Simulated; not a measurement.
# Ge (Germanium) (110): surface energy and levels

This session takes Ge (Germanium) and sets out to compute energy, relaxation and work function or band edges of the (110) face.

Program: an electronic-structure code. Level of theory: DFT PBE, scalar-relativistic, plane waves, PAW. These are calculated values, not measurements.

1 further run of the same task is left out (set aside as unsound or not needed).

## 1. Starting point

The structure is cubic, space group Fd-3m (No. 227). The conventional cell has a = 5.761 Å, b = 5.761 Å, c = 5.761 Å, α = 90.00°, β = 90.00°, γ = 90.00°. Ge (site symmetry -43m) is surrounded by 4 Ge at 2.49 Å.

Structure file:

```xyz
2
Lattice="0.0000 2.8805 2.8805 2.8805 0.0000 2.8805 2.8805 2.8805 0.0000" Properties=species:S:1:pos:R:3 pbc="T T T"
Ge    0.0000    0.0000    0.0000
Ge    1.4403    1.4403    1.4403
```

It is the result of an earlier relaxation at this level (volume 23.90 Å³/atom; gap on the mesh: none (metal)).

## 2. The bulk in the cell of the plane

File input.yaml:

```yaml
crystal:
  lattice:
    - [4.0736936901, 0.0, 0.0]
    - [0.0, 5.7610728656, 0.0]
    - [2.0368468451, 2.8805364328, 2.0368468451]
  atoms:
    - { symbol: Ge, position: [0.0, 0.0, 0.0] }
    - { symbol: Ge, position: [0.5, 0.25, 0.0] }
basis:
  ecutwfc: 420
kpoints:
  mp_grid: { grid: [9, 6, 17] }
hamiltonian:
  xc: pbe
scf:
  occupations: { method: gaussian, width: 0.1 }
output:
  forces: true
  stress: true
  eigenvalues: true
```

The run is started by

```console
$ dft run input.yaml --threads 1 --pin off --max-ram 2560MiB --backend cpu --events-out ev --progress --plain --runs-dir out
```

The program printed (excerpt; [...] marks lines left out):

```text
Warning: crystal.symmetry: narrowed to the stabiliser of the k-point mesh — unitary ops 48 → 2; excluded 46 operations that carry a point of the 9×6×17 mesh (shift [0, 0, 0]) off the mesh (the run samples exactly the mesh kpoints.mp_grid names, as under crystal.symmetry.detect: false, and [...]
Warning: RAYON_NUM_THREADS=1 ignored (pool sized by the plan → 1); use --threads N
[...]
Pseudopotentials: kind: paw
Pseudopotential: Ge, paw, valence charge 14, recommended cutoff 420 eV (normal), Ge.paw
Functional definition: PBE
[...]
Crystal: 2 atoms, lattice volume = 47.802 Å³
Basis set: ecut = 420 eV, 941 PW (Γ), exchange–correlation on 60×80×60 points (8 copies of the dense FFT grid, shifted against one another)
Bands: 18, of which v1, the nominal top of the filled ones, is band 14 counted from 1 (13 counted from 0)
Symmetry: 2 space group operations
k-points: 460 of 918
[...]
SCF iter   1: F=—  HF=-8589.967500 eV  |F-HF|=—  |Δ(HF+E_count)|=         —  Δρ=1.57e-3  dr2=1.51e-3  ethr=1.77e-3  ⟨swp⟩=5.8  Hψ=38915  notcnv=0
[...]
SCF iter   7: F=-8589.967201 eV  HF=-8589.967201 eV  |F-HF|=6.38e-8  |Δ(HF+E_count)|=   7.01e-8  Δρ=1.27e-5  dr2=3.00e-8  ethr=3.57e-10  ⟨swp⟩=5.0  Hψ=36850  notcnv=0
[...]
SCF converged after 7 iterations
Free energy (F): -8589.967201 eV
[...]
E sigma→0 (E₀):  -8589.967014 eV
Entropy (-TS):   -0.000373 eV (-0.187 meV/atom)
Fermi energy:    7.894128 eV
[...]
--- Forces (eV/Å), atoms counted from 1 ---
  atom   1  Ge    -0.00026834     0.00408599    -0.00269876
  atom   2  Ge     0.00026834    -0.00408599     0.00269876
[...]
--- Stress (GPa, compression-positive) ---
        0.046945      -0.002272      -0.001247
       -0.002272      -0.002751       0.013536
       -0.001247       0.013536       0.010799
  P = ⅓ Tr σ = 0.0183 GPa (0.183 kbar)
--- Band table (eV; the first three rows and the last of 460) ---
  k-point 0: bands = ["-16.8558", "-16.8554", "-16.8553", "-16.8240", "-16.8237", "-16.6401", "-16.6397", "-16.6397", "-16.6315", "-16.6312", "-4.4963", "7.4200", "7.8747", "7.8751", "7.8755", "10.4000", "10.4002", "10.4003"]
[...]
```

Wall time 15 s (1 thread of Intel Xeon Platinum 8375C at 2.90GHz (Ice Lake), shared host); peak memory 0.62 GiB.

Bulk reference and slab share their plane, in-plane mesh and smearing. Its energy with the smearing taken to zero: -4294.9835 eV/atom.

## 3. Cutting the (110) slab

Planes are indexed in the bulk's conventional cell (Fd-3m (No. 227)), a = 5.761 Å, b = 5.761 Å, c = 5.761 Å, α = 90.00°, β = 90.00°, γ = 90.00°.

Cut from the relaxed bulk: a (110) slab, 4.1 Å thick as cut, with 15 Å of vacuum; its outer planes are Ge (top) and Ge (bottom).

The slab as cut. Its planes from the bottom up:

```csv
plane,atoms per cell,height over the lowest (Å)
1,Ge2,0.00
2,Ge2,2.04
3,Ge2,4.07
```

## 4. Single point on the unrelaxed (110) slab

A dipole layer in the vacuum cancels the field that periodic copies would set up if the slab's two faces differ.

File input.yaml:

```yaml
crystal:
  lattice:
    - [4.0736936901, 0.0, 0.0]
    - [0.0, 5.7610728656, 0.0]
    - [0.0, 0.0, 19.0736936901]
  atoms:
    - { symbol: Ge, position: [0.5, 0.5, 0.3932117251] }
    - { symbol: Ge, position: [0.0, 0.75, 0.3932117251] }
    - { symbol: Ge, position: [0.0, 0.0, 0.5] }
    - { symbol: Ge, position: [0.5, 0.25, 0.5] }
    - { symbol: Ge, position: [0.5, 0.5, 0.6067882749] }
    - { symbol: Ge, position: [0.0, 0.75, 0.6067882749] }
basis:
  ecutwfc: 420
kpoints:
  mp_grid: { grid: [9, 6, 1] }
hamiltonian:
  xc: pbe
scf:
  occupations: { method: gaussian, width: 0.1 }
output:
  forces: true
  stress: true
  eigenvalues: true
efield:
  axis: 3
  dipole_correction: true
```

The run is started by

```console
$ dft run input.yaml --threads 1 --pin off --max-ram 2560MiB --backend cpu --events-out ev --progress --plain --runs-dir out
```

The program printed (excerpt; [...] marks lines left out):

```text
Warning: RAYON_NUM_THREADS=1 ignored (pool sized by the plan → 1); use --threads N
[...]
[... 3 set-up lines as earlier in the session ...]
[...]
Crystal: 6 atoms, lattice volume = 447.638 Å³
Basis set: ecut = 420 eV, 8753 PW (Γ), exchange–correlation on 60×80×256 points (8 copies of the dense FFT grid, shifted against one another)
Bands: 51, of which v1, the nominal top of the filled ones, is band 42 counted from 1 (41 counted from 0)
Symmetry: 4 space group operations
k-points: 20 of 54
[...]
SCF iter   1: F=—  HF=-25766.845296 eV  |F-HF|=—  |Δ(HF+E_count)|=         —  Δρ=1.81e-3  dr2=3.28e-2  ethr=1.77e-3  p=0.000 e·Å  D=3.88e-14 V/Å  ΔV_dip=-0.00 eV  dr2_dipole=3.18e-7  V_vac-E_F(+/−)=4.56/4.56 eV  ⟨swp⟩=7.0  Hψ=3881  notcnv=0  defer=2
[...]
Free energy (F): -25766.840228 eV
[...]
E sigma→0 (E₀):  -25766.828404 eV
Entropy (-TS):   -0.023648 eV (-3.941 meV/atom)
Fermi energy:    -0.639525 eV
Dipole field:    D = -0.000004 V/Å  (p = -0.000009 e·Å, saw-weighted, corrected)
Work function:   Φ+ = 4.5070 eV   Φ− = 4.5069 eV
Levels:          The Fermi level and band energies are counted from a zero that moves with the ramp; work functions are not
[...]
--- Forces (eV/Å), atoms counted from 1 ---
  atom   1  Ge     0.00000000     0.33778796     0.10464251
  atom   2  Ge     0.00000000    -0.33778796     0.10464251
  atom   3  Ge     0.00000000     0.00012835     0.00000027
  atom   4  Ge     0.00000000    -0.00012835     0.00000027
  atom   5  Ge     0.00000000     0.33778722    -0.10464235
  atom   6  Ge     0.00000000    -0.33778722    -0.10464235
[...]
--- Stress (GPa, compression-positive) ---
       -0.164509       0.000000       0.000000
        0.000000      -0.034486       0.000000
        0.000000       0.000000      -0.305016
  P = ⅓ Tr σ = -0.1680 GPa (-1.680 kbar)
--- Band table (eV; the first three rows and the last of 20) ---
[...]
```

It took 21 s on 1 thread of Intel Xeon Platinum 8375C at 2.90GHz (Ice Lake), shared host; peak memory 0.72 GiB.

This gives work function 4.51 eV.

[end of part 1 of 2]
